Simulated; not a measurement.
# O₂ on a Al(100) slab cut from the Fm-3m phase: a line through a two-coordinate scan, part 2 of 4

Aim: follow the energy of O₂ on a Al(100) slab cut from the Fm-3m phase (12 atoms of substrate and one adsorbate in a 2 × 2 cell) along one coordinate, height of the O2 axis above the plane of Al9, with the other held at distance O13-O14 = 1.661 Å.

DFT PBE, scalar-relativistic, plane waves, PAW. Earlier steps stand in the parts before.

**4. Point (1.661 Å, 2.08 Å)**

input.yaml reads:

```yaml
crystal:
  lattice:
    - [5.7135165838, 0.0, 0.0]
    - [0.0, 5.7135165838, 0.0]
    - [0.0, 0.0, 22.1746954225]
  atoms:
    - { symbol: Al, position: [0.25, 0.25, 0.1803857922] }
    - { symbol: Al, position: [0.25, 0.75, 0.1803857922] }
    - { symbol: Al, position: [0.75, 0.25, 0.1803857922] }
    - { symbol: Al, position: [0.75, 0.75, 0.1803857922] }
    - { symbol: Al, position: [0.0, 0.0, 0.2744050915] }
    - { symbol: Al, position: [0.0, 0.5, 0.2744050915] }
    - { symbol: Al, position: [0.5, 0.0, 0.2744050915] }
    - { symbol: Al, position: [0.5, 0.5, 0.2744050915] }
    - { symbol: Al, position: [0.25, 0.25, 0.3686497274] }
    - { symbol: Al, position: [0.25, 0.75, 0.3686497274] }
    - { symbol: Al, position: [0.75, 0.25, 0.3686497274] }
    - { symbol: Al, position: [0.75, 0.75, 0.3686497274] }
    - { symbol: O, position: [0.1046429353, 0.25, 0.4624503393], spin: 1.0 }
    - { symbol: O, position: [0.3953570647, 0.25, 0.4624503393], spin: 1.0 }
basis:
  ecutwfc: 420
kpoints:
  mp_grid: { grid: [5, 5, 1] }
hamiltonian:
  xc: pbe
  pseudopotentials: { kind: paw, paw: { folder: soft_1 } }
scf:
  occupations: { method: gaussian, width: 0.1 }
output:
  forces: true
  eigenvalues: true
  populations: true
  write_density: true
  write_potential: true
  elf: true
  volumetric_format: npy
magnetization:
  spin_polarized: true
efield:
  axis: 3
  dipole_correction: true
  ramp_width: 0.04
```

Run with:

```console
dft run input.yaml --threads 2 --pin off --max-ram 6144MiB --backend cpu --events-out ev --progress --plain --runs-dir out
```

What it wrote, cut to the lines that bear on the results:

```text
Warning: RAYON_NUM_THREADS=2 ignored (pool sized by the plan → 2); use --threads N
[...]
Pseudopotentials: kind: paw
Pseudopotential: Al, paw, valence charge 3, recommended cutoff 420 eV (normal), <dir>
Pseudopotential: O, paw, valence charge 6, recommended cutoff 420 eV (normal), <dir>
Functional definition: PBE
[...]
Crystal: 14 atoms, lattice volume = 723.877 Å³
Basis set: ecut = 420 eV, 14199 PW (Γ), exchange–correlation on 80×80×300 points (8 copies of the dense FFT grid, shifted against one another)
Bands: 39, of which v1, the nominal top of the filled ones, is band 24 counted from 1 (23 counted from 0)
[...]
WARN: The output density's exchange-correlation potential varies sharply where the density is thin. Do not read a vacuum level from v_tot or v_xc, or from such a field of the output density. On a cell that repeats whose density bears no net charge and no dipole along the vacuum's axis use [...]
--- Band table (eV; the first three rows and the last of 18) ---
[...]
--- Löwdin populations: 14 sites ---
  site symbol       q [e]    m [muB]
     0     Al      2.9610     0.0086
     1     Al      2.9346     0.0099
     2     Al      2.9435     0.0152
     3     Al      2.9916     0.0040
     4     Al      2.9602     0.0044
     5     Al      2.9602     0.0044
     6     Al      2.9602     0.0044
     7     Al      2.9602     0.0044
     8     Al      2.6020    -0.0066
     9     Al      2.8237     0.0073
    10     Al      2.7417     0.0047
    11     Al      2.8960     0.0053
    12      O      6.3174     0.2015
    13      O      6.3174     0.2015
  spilling = 0.013134 (of n_electrons = 48.000000)
```

It took 85 s on 2 threads of Arm Neoverse N1, shared host; peak memory 1 GiB.

From the log: work function 6.90 eV (top face), 4.40 eV (bottom face); dipole along +c -0.452 e·Å per cell.

Per atom:

| atom | moment in the atom's sphere (μB) | Löwdin electrons |
| --- | --- | --- |
| Al1 | 0.00 | 2.96 |
| Al2 | 0.00 | 2.93 |
| Al3 | 0.01 | 2.94 |
| Al4 | 0.00 | 2.99 |
| Al5 | 0.00 | 2.96 |
| Al6 | 0.00 | 2.96 |
| Al7 | 0.00 | 2.96 |
| Al8 | 0.00 | 2.96 |
| Al9 | 0.00 | 2.60 |
| Al10 | 0.00 | 2.82 |
| Al11 | 0.00 | 2.74 |
| Al12 | 0.01 | 2.90 |
| O13 | 0.15 | 6.32 |
| O14 | 0.15 | 6.32 |

The Löwdin counts miss 0.63 of the 48 electrons, which the atomic orbitals do not span, so they are no charges.

Density in a lattice plane of the grid's cell (edges 5.71 and 22.17 Å, at 0.250 of the third edge), which holds Al and O.

Ten even steps from ' ' (0.00 e/Å³) to '@' (3.05 e/Å³):
```
            
            
            
            
            
            
            
            
            
  ....      
--@@@@==    
            
            
            
            
            
            
            
            
            
```
Columns run along the first of these edges and rows up along the second, over one cell in 6 and 20 even steps from the bottom left corner. Atoms in the plane (fractional): Al at (0.25, 0.18), Al at (0.75, 0.18), Al at (0.25, 0.37), Al at (0.75, 0.37), O at (0.10, 0.46), O at (0.40, 0.46).

ELF in the same plane.

Values, 12 rows by 6 columns:
```
0.00 0.00 0.00 0.00 0.00 0.00
0.00 0.00 0.00 0.00 0.00 0.00
0.00 0.00 0.00 0.00 0.00 0.00
0.00 0.00 0.00 0.00 0.00 0.00
0.00 0.00 0.00 0.00 0.00 0.00
0.69 0.62 0.61 0.69 0.02 0.02
0.34 0.55 0.55 0.35 0.52 0.52
0.60 0.57 0.57 0.60 0.53 0.53
0.61 0.42 0.42 0.60 0.39 0.39
0.77 0.31 0.33 0.78 0.32 0.30
0.10 0.30 0.30 0.10 0.23 0.23
0.00 0.00 0.00 0.00 0.00 0.00
```
Columns run along the first of these edges and rows up along the second, over one cell in 6 and 12 even steps from the bottom left corner. Atoms in the plane (fractional): Al at (0.25, 0.18), Al at (0.75, 0.18), Al at (0.25, 0.37), Al at (0.75, 0.37), O at (0.10, 0.46), O at (0.40, 0.46).

Both are smooth fields of the valence electrons: close to the nuclei they are not physical.

Spin density (up less down) in a lattice plane of the grid's cell (edges 5.71 and 22.17 Å, at 0.250 of the third edge), which holds Al and O.

Ten even steps from ' ' (0.00 e/Å³) to '@' (0.04 e/Å³):
```
            
            
            
            
            
            
            
            
            
            
  @@@@      
            
            
            
            
            
        ....
            
            
            
```
Columns run along the first of these edges and rows up along the second, over one cell in 6 and 20 even steps from the bottom left corner. Atoms in the plane (fractional): Al at (0.25, 0.18), Al at (0.75, 0.18), Al at (0.25, 0.37), Al at (0.75, 0.37), O at (0.10, 0.46), O at (0.40, 0.46).

The highest ELF values outside the cores: 0.90 beside O, off the lines to its neighbours, 0.6 Å from O; 0.87 beside Al, off the lines to its neighbours, 1.2 Å from Al; 0.86 in the shell around O, 0.7 Å from O.

**5. Grid point (1.661 Å, 2.60 Å)**

input.yaml, as its differences from that of step 4:

```diff
@@ -18,4 +18,4 @@
     - { symbol: Al, position: [0.75, 0.75, 0.3686497274] }
-    - { symbol: O, position: [0.1046429353, 0.25, 0.4624503393], spin: 1.0 }
-    - { symbol: O, position: [0.3953570647, 0.25, 0.4624503393], spin: 1.0 }
+    - { symbol: O, position: [0.1046429353, 0.25, 0.4859004923], spin: 1.0 }
+    - { symbol: O, position: [0.3953570647, 0.25, 0.4859004923], spin: 1.0 }
 basis:
@@ -33,6 +33,2 @@
   populations: true
-  write_density: true
-  write_potential: true
-  elf: true
-  volumetric_format: npy
 magnetization:
```

Run with:

```console
dft run input.yaml --threads 2 --pin off --max-ram 6144MiB --backend cpu --events-out ev --progress --plain --runs-dir out
```

What it wrote:

```text
Warning: RAYON_NUM_THREADS=2 ignored (pool sized by the plan → 2); use --threads N
Engine: dft, aarch64-unknown-linux-gnu
Pseudopotentials: kind: paw
Pseudopotential: Al, paw, valence charge 3, recommended cutoff 420 eV (normal), <dir>
Pseudopotential: O, paw, valence charge 6, recommended cutoff 420 eV (normal), <dir>
Functional definition: PBE
  parameter kappa = 0.804
  parameter beta = 0.06672455060314922
  exchange = pbe_x(kappa = kappa, mu = beta*pi^2/3)
  correlation = pbe_c(beta = beta)
Crystal: 14 atoms, lattice volume = 723.877 Å³
Basis set: ecut = 420 eV, 14199 PW (Γ), exchange–correlation on 80×80×300 points (8 copies of the dense FFT grid, shifted against one another)
Bands: 39, of which v1, the nominal top of the filled ones, is band 24 counted from 1 (23 counted from 0)
Symmetry: 4 space group operations
k-points: 9 of 25
Non-local potential: Al, projectors of the file, l = 0: 2, l = 1: 2, l = 2: 1
Non-local potential: O, projectors of the file, l = 0: 2, l = 1: 2, l = 2: 1
PAW form: soft (Blöchl's): semilocal exchange-correlation on the pseudo side does not see the compensation charge
PAW one-centre angular grid: Al, 110 points (default); XC on 64 Gauss nodes
PAW one-centre angular grid: O, 110 points (default); XC on 64 Gauss nodes
Initial density: superposition of atomic densities (neutral atoms: chi_scale 0, normalization atom)
Starting moments: Σ|m| = 2 μB on 2 of 14 sites
Initial wavefunctions: pseudopotential atomic-orbital guess
Functional: x = pbe(κ = 0.804, μ = 0.2195149727645171), c = pbe(β = 0.06672455060314922)
SCF iter   1: F=—  HF=-7577.585592 eV  |F-HF|=—  |Δ(HF+E_count)|=         —  Δρ=3.24e-2 (↑1.45e-2 ↓3.24e-2)  dr2=2.50e1  dr2_m=1.49e0  M=0.105 μB ∫|m|=0.322 μB  β_m=0.30  ethr=3.10e-3  p=-0.000 e·Å  D=-3.98e-8 V/Å  ΔV_dip=0.00 eV  dr2_dipole=8.11e0  V_vac-E_F(+/−)=6.51/6.51 eV  ⟨swp⟩=9.0  Hψ=4051  notcnv=0
efield: sawtooth ramp at fractional position 0.8131 (placed from the atoms, in the widest stretch of the axis that holds none; the zero of the levels goes with the place), width 0.0400; the density the first Hamiltonian is built on has a dipole p = -0.000 e·Å; the dipole correction subtracts the counter field D = -3.98e-8 V/Å, which shifts the + side's vacuum level by +0.00 eV against the − side's; the planar-averaged density in the ramp window peaks in size at 2.3e-7 e/Å³
preconditioner: auto → LDOS  [metal: Δε(μ)=0.032 eV  Ē_g=6.125 eV  σ=0.100 eV  W_gap=0.18  n_scr=68 (ndim 8)  ℏωp=9.2 eV  f_vac=0.531  D(μ)=5.36/eV (n_scr^D=20)]
spin=Collinear: LDOS preconditioning applied to the charge; magnetization (m = ρ↑ − ρ↓) channel mixes plain (no charge-response kernel on spin).
SCF iter   2: F=—  HF=-7575.150377 eV  |F-HF|=—  |Δ(HF+E_count)|=    2.44e0  Δρ=9.35e-3 (↑9.35e-3 ↓8.76e-3)  dr2=3.32e0  dr2_m=1.96e-1  M=1.156 μB ∫|m|=1.280 μB  β_m=0.30  ethr=3.10e-3  p=-0.289 e·Å  D=-7.21e-2 V/Å  ΔV_dip=1.60 eV  dr2_dipole=9.36e-2  V_vac-E_F(+/−)=7.15/5.55 eV  ⟨swp⟩=2.1  Hψ=1407  notcnv=0  defer=107  κ⁻¹=1.0e0(r=1)
SCF iter   3: F=—  HF=-7574.786603 eV  |F-HF|=—  |Δ(HF+E_count)|=   3.64e-1  Δρ=6.55e-3 (↑6.36e-3 ↓6.55e-3)  dr2=1.53e0  dr2_m=1.18e-1  M=1.215 μB ∫|m|=1.349 μB  β_m=0.30  ethr=3.10e-3  p=-0.355 e·Å  D=-8.87e-2 V/Å  ΔV_dip=1.97 eV  dr2_dipole=2.94e-3  V_vac-E_F(+/−)=7.13/5.16 eV  ⟨swp⟩=1.5  Hψ=847  notcnv=0  defer=115  κ⁻¹=1.4e-2(r=2)
SCF iter   4: F=—  HF=-7574.546728 eV  |F-HF|=—  |Δ(HF+E_count)|=   2.40e-1  Δρ=4.80e-3 (↑3.28e-3 ↓4.80e-3)  dr2=6.07e-1  dr2_m=5.67e-2  M=0.992 μB ∫|m|=1.097 μB  β_m=0.30  ethr=3.10e-3  p=-0.441 e·Å  D=-1.10e-1 V/Å  ΔV_dip=2.44 eV  dr2_dipole=1.43e-1  V_vac-E_F(+/−)=7.00/4.55 eV  ⟨swp⟩=2.3  Hψ=971  notcnv=0  defer=115  κ⁻¹=1.6e-4(r=3)
SCF iter   5: F=—  HF=-7574.582365 eV  |F-HF|=—  |Δ(HF+E_count)|=   3.56e-2  Δρ=5.49e-3 (↑2.29e-3 ↓5.49e-3)  dr2=6.94e-1  dr2_m=6.76e-2  M=1.319 μB ∫|m|=1.475 μB  β_m=1.00  ethr=1.26e-3  p=-0.482 e·Å  D=-1.20e-1 V/Å  ΔV_dip=2.67 eV  dr2_dipole=2.13e-1  V_vac-E_F(+/−)=7.10/4.43 eV  ⟨swp⟩=1.7  Hψ=883  notcnv=0  defer=120  κ⁻¹=1.3e-4(r=4)
SCF iter   6: F=—  HF=-7574.600794 eV  |F-HF|=—  |Δ(HF+E_count)|=   1.84e-2  Δρ=2.33e-3 (↑1.89e-3 ↓2.33e-3)  dr2=4.31e-1  dr2_m=1.01e-3  M=1.292 μB ∫|m|=1.501 μB  β_m=1.00  ethr=1.26e-3  p=-0.469 e·Å  D=-1.17e-1 V/Å  ΔV_dip=2.60 eV  dr2_dipole=1.19e-1  V_vac-E_F(+/−)=7.04/4.44 eV  ⟨swp⟩=1.6  Hψ=587  notcnv=0  defer=120  κ⁻¹=9.8e-5(r=5)
SCF iter   7: F=—  HF=-7574.593744 eV  |F-HF|=—  |Δ(HF+E_count)|=   7.05e-3  Δρ=1.62e-3 (↑1.62e-3 ↓1.29e-3)  dr2=1.18e-1  dr2_m=3.22e-3  M=1.222 μB ∫|m|=1.442 μB  β_m=1.20  ethr=8.98e-4  p=-0.463 e·Å  D=-1.16e-1 V/Å  ΔV_dip=2.57 eV  dr2_dipole=3.04e-2  V_vac-E_F(+/−)=6.97/4.41 eV  ⟨swp⟩=1.3  Hψ=712  notcnv=0  defer=123
Mixer restart at iter 7: flushing history
spin-set hold released at iteration 7 (site moments contracting): the magnetisation degrees of freedom join the quasi-Newton model from the next iteration; the mixer history was flushed
SCF iter   8: F=—  HF=-7574.595123 eV  |F-HF|=—  |Δ(HF+E_count)|=   1.38e-3  Δρ=9.98e-4 (↑8.68e-4 ↓9.98e-4)  dr2=2.02e-2  dr2_m=1.82e-3  M=1.168 μB ∫|m|=1.378 μB  β_m=0.58  ethr=2.46e-4  p=-0.459 e·Å  D=-1.15e-1 V/Å  ΔV_dip=2.54 eV  dr2_dipole=4.07e-3  V_vac-E_F(+/−)=6.96/4.41 eV  ⟨swp⟩=1.5  Hψ=846  notcnv=0  defer=124
density mixer auto → msr1: a metal under ldos (density of states about μ 0.95 of a free-electron gas's, 68 screened modes)
SCF iter   9: F=—  HF=-7574.600237 eV  |F-HF|=—  |Δ(HF+E_count)|=   5.11e-3  Δρ=6.29e-4 (↑1.83e-4 ↓6.29e-4)  dr2=6.21e-3  dr2_m=4.72e-4  M=1.116 μB ∫|m|=1.299 μB  β_m=0.79  ethr=4.20e-5  p=-0.456 e·Å  D=-1.14e-1 V/Å  ΔV_dip=2.53 eV  dr2_dipole=1.62e-3  V_vac-E_F(+/−)=6.94/4.41 eV  ⟨swp⟩=2.0  Hψ=966  notcnv=0  defer=124
SCF iter  10: F=—  HF=-7574.601017 eV  |F-HF|=—  |Δ(HF+E_count)|=   7.80e-4  Δρ=3.07e-4 (↑6.09e-5 ↓3.07e-4)  dr2=1.59e-3  dr2_m=1.21e-4  M=1.120 μB ∫|m|=1.286 μB  β_m=0.90  ethr=1.29e-5  p=-0.460 e·Å  D=-1.15e-1 V/Å  ΔV_dip=2.55 eV  dr2_dipole=4.44e-4  V_vac-E_F(+/−)=6.95/4.40 eV  ⟨swp⟩=1.7  Hψ=707  notcnv=0  defer=125
SCF iter  11: F=—  HF=-7574.601027 eV  |F-HF|=—  |Δ(HF+E_count)|=   1.07e-5  Δρ=6.16e-5 (↑1.92e-5 ↓6.16e-5)  dr2=8.86e-5  dr2_m=4.92e-6  M=1.122 μB ∫|m|=1.281 μB  β_m=0.89  ethr=3.31e-6  p=-0.462 e·Å  D=-1.15e-1 V/Å  ΔV_dip=2.56 eV  dr2_dipole=1.33e-5  V_vac-E_F(+/−)=6.96/4.40 eV  ⟨swp⟩=1.9  Hψ=819  notcnv=0  defer=125
SCF iter  12: F=—  HF=-7574.600996 eV  |F-HF|=—  |Δ(HF+E_count)|=   3.18e-5  Δρ=1.17e-5 (↑1.17e-5 ↓1.05e-5)  dr2=4.74e-6  dr2_m=5.00e-7  M=1.123 μB ∫|m|=1.281 μB  β_m=0.82  ethr=1.85e-7  p=-0.462 e·Å  D=-1.16e-1 V/Å  ΔV_dip=2.56 eV  dr2_dipole=5.25e-9  V_vac-E_F(+/−)=6.96/4.40 eV  ⟨swp⟩=2.3  Hψ=1052  notcnv=0  defer=125
SCF iter  13: F=—  HF=-7574.600996 eV  |F-HF|=—  |Δ(HF+E_count)|=   7.46e-7  Δρ=4.75e-6 (↑4.75e-6 ↓3.72e-6)  dr2=5.36e-7  dr2_m=6.93e-8  M=1.123 μB ∫|m|=1.281 μB  β_m=0.76  ethr=9.87e-9  p=-0.462 e·Å  D=-1.15e-1 V/Å  ΔV_dip=2.56 eV  dr2_dipole=2.44e-8  V_vac-E_F(+/−)=6.96/4.40 eV  ⟨swp⟩=2.6  Hψ=1087  notcnv=0  defer=125
SCF iter  14: F=—  HF=-7574.600997 eV  |F-HF|=—  |Δ(HF+E_count)|=   3.54e-7  Δρ=2.64e-6 (↑1.35e-6 ↓2.64e-6)  dr2=8.88e-8  dr2_m=1.73e-8  M=1.123 μB ∫|m|=1.281 μB  β_m=0.84  ethr=2.08e-10  p=-0.462 e·Å  D=-1.15e-1 V/Å  ΔV_dip=2.56 eV  dr2_dipole=2.16e-8  V_vac-E_F(+/−)=6.96/4.40 eV  ⟨swp⟩=18.1  Hψ=4956  notcnv=0
SCF iter  15: F=-7574.600997 eV  HF=-7574.600997 eV  |F-HF|=6.75e-9  |Δ(HF+E_count)|=   9.71e-8  Δρ=4.64e-7 (↑4.64e-7 ↓3.56e-7)  dr2=1.06e-9  dr2_m=1.02e-9  M=1.123 μB ∫|m|=1.282 μB  ethr=1.85e-10  p=-0.462 e·Å  D=-1.15e-1 V/Å  ΔV_dip=2.56 eV  dr2_dipole=2.20e-11  V_vac-E_F(+/−)=6.96/4.40 eV  ⟨swp⟩=5.0  Hψ=2258  notcnv=0
SCF 1 converged in 15 iterations: F = -7574.600997 eV  dr2 = 1.06e-9
SCF converged after 15 iterations
Magnetization: 1.1233 μB (24.5617 up, 23.4383 down)
Absolute magnetization: 1.2820 μB (∫|ρ↑−ρ↓|, with the PAW one-centre terms)
Spin contamination: 0.0839 ħ² per cell (⟨S²⟩ above its minimum at these occupations)
Per-site moments (μB) at R_I (Å): [(0.003003760521531954, 1.1784127954087498), (-0.004453594227614724, 1.1784127954087498), (-0.0009925090380560133, 1.1784127954087498), (0.0021319145956314968, 1.1784127954087498), (-0.00038483061971879203, 1.17841279540875), (-0.0003848306197187653, 1.17841279540875), (-0.0003848306197187877, 1.17841279540875), (-0.0003848306197187473, 1.17841279540875), (-0.007436828808895527, 1.1258855015154445), (0.0015143107290160804, 1.1784127954087498), (0.0027726046911098583, 1.1784127954087498), (-2.1780304192701815e-5, 1.1784127954087498), (0.4478395390784239, 0.6851624997821499), (0.447839539078424, 0.6851624997821499)]
Free energy (F): -7574.600997 eV
Harris-Foulkes:  -7574.600997 eV  (|F-HF|=6.75e-9)
Internal energy: -7574.579025 eV  (E = F + TS)
E sigma→0 (E₀):  -7574.590011 eV
Entropy (-TS):   -0.021972 eV (-1.569 meV/atom)
Fermi energy:    -1.653792 eV
Dipole field:    D = -0.115473 V/Å  (p = -0.461940 e·Å, saw-weighted, corrected)
Work function:   Φ+ = 6.9581 eV   Φ− = 4.3975 eV
Levels:          The Fermi level and band energies are counted from a zero that moves with the ramp; work functions are not
--- Per-component energies (eV) ---
  E_band       = -308.404475
  E_kinetic    = 565.756871
  E_local      = -9639.964429  (includes V_loc(G=0)·N_el)
  E_nonlocal   = 225.583392
  E_hartree    = 4584.886677
  E_xc         = -577.025736
  E_vxc        = -507.719096  (∫ρ·V_xc dr)
  E_paw        = -5952.051988  (= ΣΔE_a)
  E_vpaw       = -121.175485  (= ΣTr[D̂ρ^β])
  E_aug_tail   = 0.001346  (compensation charges beyond the density's cutoff)
  E_efield     = 0.026671  (sawtooth field / dipole correction)
  E_vefield    = -0.660493  (∫n·V_field dr)
  E_ewald      = 3218.208171
  E_smearing   = -0.021972  (= −TS)
  E_closure    = 0.000000  (closes the sum)
  Σ components = -7574.600997   (vs F -7574.600997, Δ=0.00e0)
--- Forces (eV/Å), atoms counted from 1 ---
  atom   1  Al     0.00000000     0.00000000     0.11161336
  atom   2  Al     0.00000000     0.00000000     0.02865422
  atom   3  Al     0.00000000     0.00000000     0.07689248
  atom   4  Al     0.00000000     0.00000000    -0.06490698
  atom   5  Al    -0.01116879    -0.02644160     0.00691498
  atom   6  Al    -0.01116879     0.02644160     0.00691498
  atom   7  Al     0.01116879    -0.02644160     0.00691498
  atom   8  Al     0.01116879     0.02644160     0.00691498
  atom   9  Al     0.00000000     0.00000000     1.39342183
  atom  10  Al     0.00000000     0.00000000     0.00561015
  atom  11  Al     0.00000000     0.00000000     0.21918344
  atom  12  Al     0.00000000     0.00000000     0.06347301
  atom  13  O      5.43066767     0.00000000    -0.93080323
  atom  14  O     -5.43066767     0.00000000    -0.93080323
  max |Σ_I F_I| component: 5.03e-6 eV/Å
--- Band table (eV; the first three rows and the last of 18) ---
  k-point 0 ↑: bands = ["-21.0518", "-17.1151", "-11.7632", "-9.6533", "-7.3796", "-7.3791", "-7.2693", "-7.2647", "-6.6257", "-6.3385", "-5.5329", "-5.4897", "-5.3353", "-5.1670", "-5.0698", "-4.8190", "-3.6141", "-3.6055", "-3.1062", "-3.0975", "-2.6954", "-2.3977", "-2.3875", "-2.1380", "-2.0438", "-1.6551", "-1.6455", "-1.6025", "-1.3988", "-0.1406", "-0.0968", "0.4206", "0.4762", "0.5836", "0.9711", "1.3482", "1.3880", "1.5960", "1.7928"]
  k-point 1 ↑: bands = ["-21.0517", "-17.1150", "-11.5830", "-9.4758", "-8.9064", "-7.2063", "-7.0897", "-6.8669", "-6.5292", "-6.2567", "-5.4649", "-5.3800", "-5.2553", "-5.0023", "-4.9069", "-4.6453", "-4.5624", "-3.5127", "-3.3508", "-3.1058", "-2.8473", "-2.8005", "-2.5964", "-2.3923", "-2.1468", "-1.3069", "-1.0091", "-0.7650", "-0.4945", "-0.0839", "0.2889", "0.5636", "0.6261", "0.8566", "0.9726", "1.1346", "1.1649", "1.9059", "2.0797"]
  k-point 2 ↑: bands = ["-21.0515", "-17.1149", "-11.0436", "-10.1492", "-8.9451", "-8.0665", "-6.6945", "-6.5678", "-6.4720", "-5.9148", "-5.8180", "-5.7104", "-5.4931", "-5.1043", "-4.6371", "-4.5109", "-4.3873", "-3.7405", "-3.7097", "-3.1783", "-3.0929", "-2.5730", "-2.4626", "-1.7419", "-1.5591", "-1.0647", "-0.8716", "-0.8279", "-0.6696", "-0.1171", "0.6267", "1.1128", "1.1542", "1.3347", "1.3514", "1.4371", "1.8427", "2.0633", "2.3049"]
  k-point 8 ↓: bands = ["-20.2209", "-16.1274", "-10.3277", "-9.4382", "-9.4366", "-8.5531", "-8.2359", "-7.3657", "-7.3519", "-6.4892", "-5.9406", "-5.2432", "-4.6474", "-4.2509", "-3.7967", "-3.7615", "-3.1362", "-2.5734", "-2.5665", "-2.2945", "-2.0985", "-1.7297", "-1.3674", "-1.0918", "-0.9040", "-0.8050", "-0.6088", "-0.4839", "-0.4568", "-0.3081", "-0.1603", "0.7658", "0.9223", "1.1288", "1.1454", "1.3400", "1.3719", "2.1812", "2.4038"]
--- Löwdin populations: 14 sites ---
  site symbol       q [e]    m [muB]
     0     Al      2.9545     0.0048
     1     Al      2.9507    -0.0118
     2     Al      2.9436    -0.0039
     3     Al      2.9835     0.0066
     4     Al      2.9517    -0.0020
     5     Al      2.9517    -0.0020
     6     Al      2.9517    -0.0020
     7     Al      2.9517    -0.0020
     8     Al      2.7408    -0.0233
     9     Al      2.8760     0.0006
    10     Al      2.8352    -0.0008
    11     Al      2.8992    -0.0027
    12      O      6.2062     0.5827
    13      O      6.2062     0.5827
  spilling = 0.012441 (of n_electrons = 48.000000)
```

Run time: 68 s. Hardware: 2 threads of Arm Neoverse N1, shared host; peak memory 1 GiB.

This gives work function 6.96 eV (top face), 4.40 eV (bottom face); dipole along +c -0.462 e·Å per cell.

(Continued in part 3 of 4.)
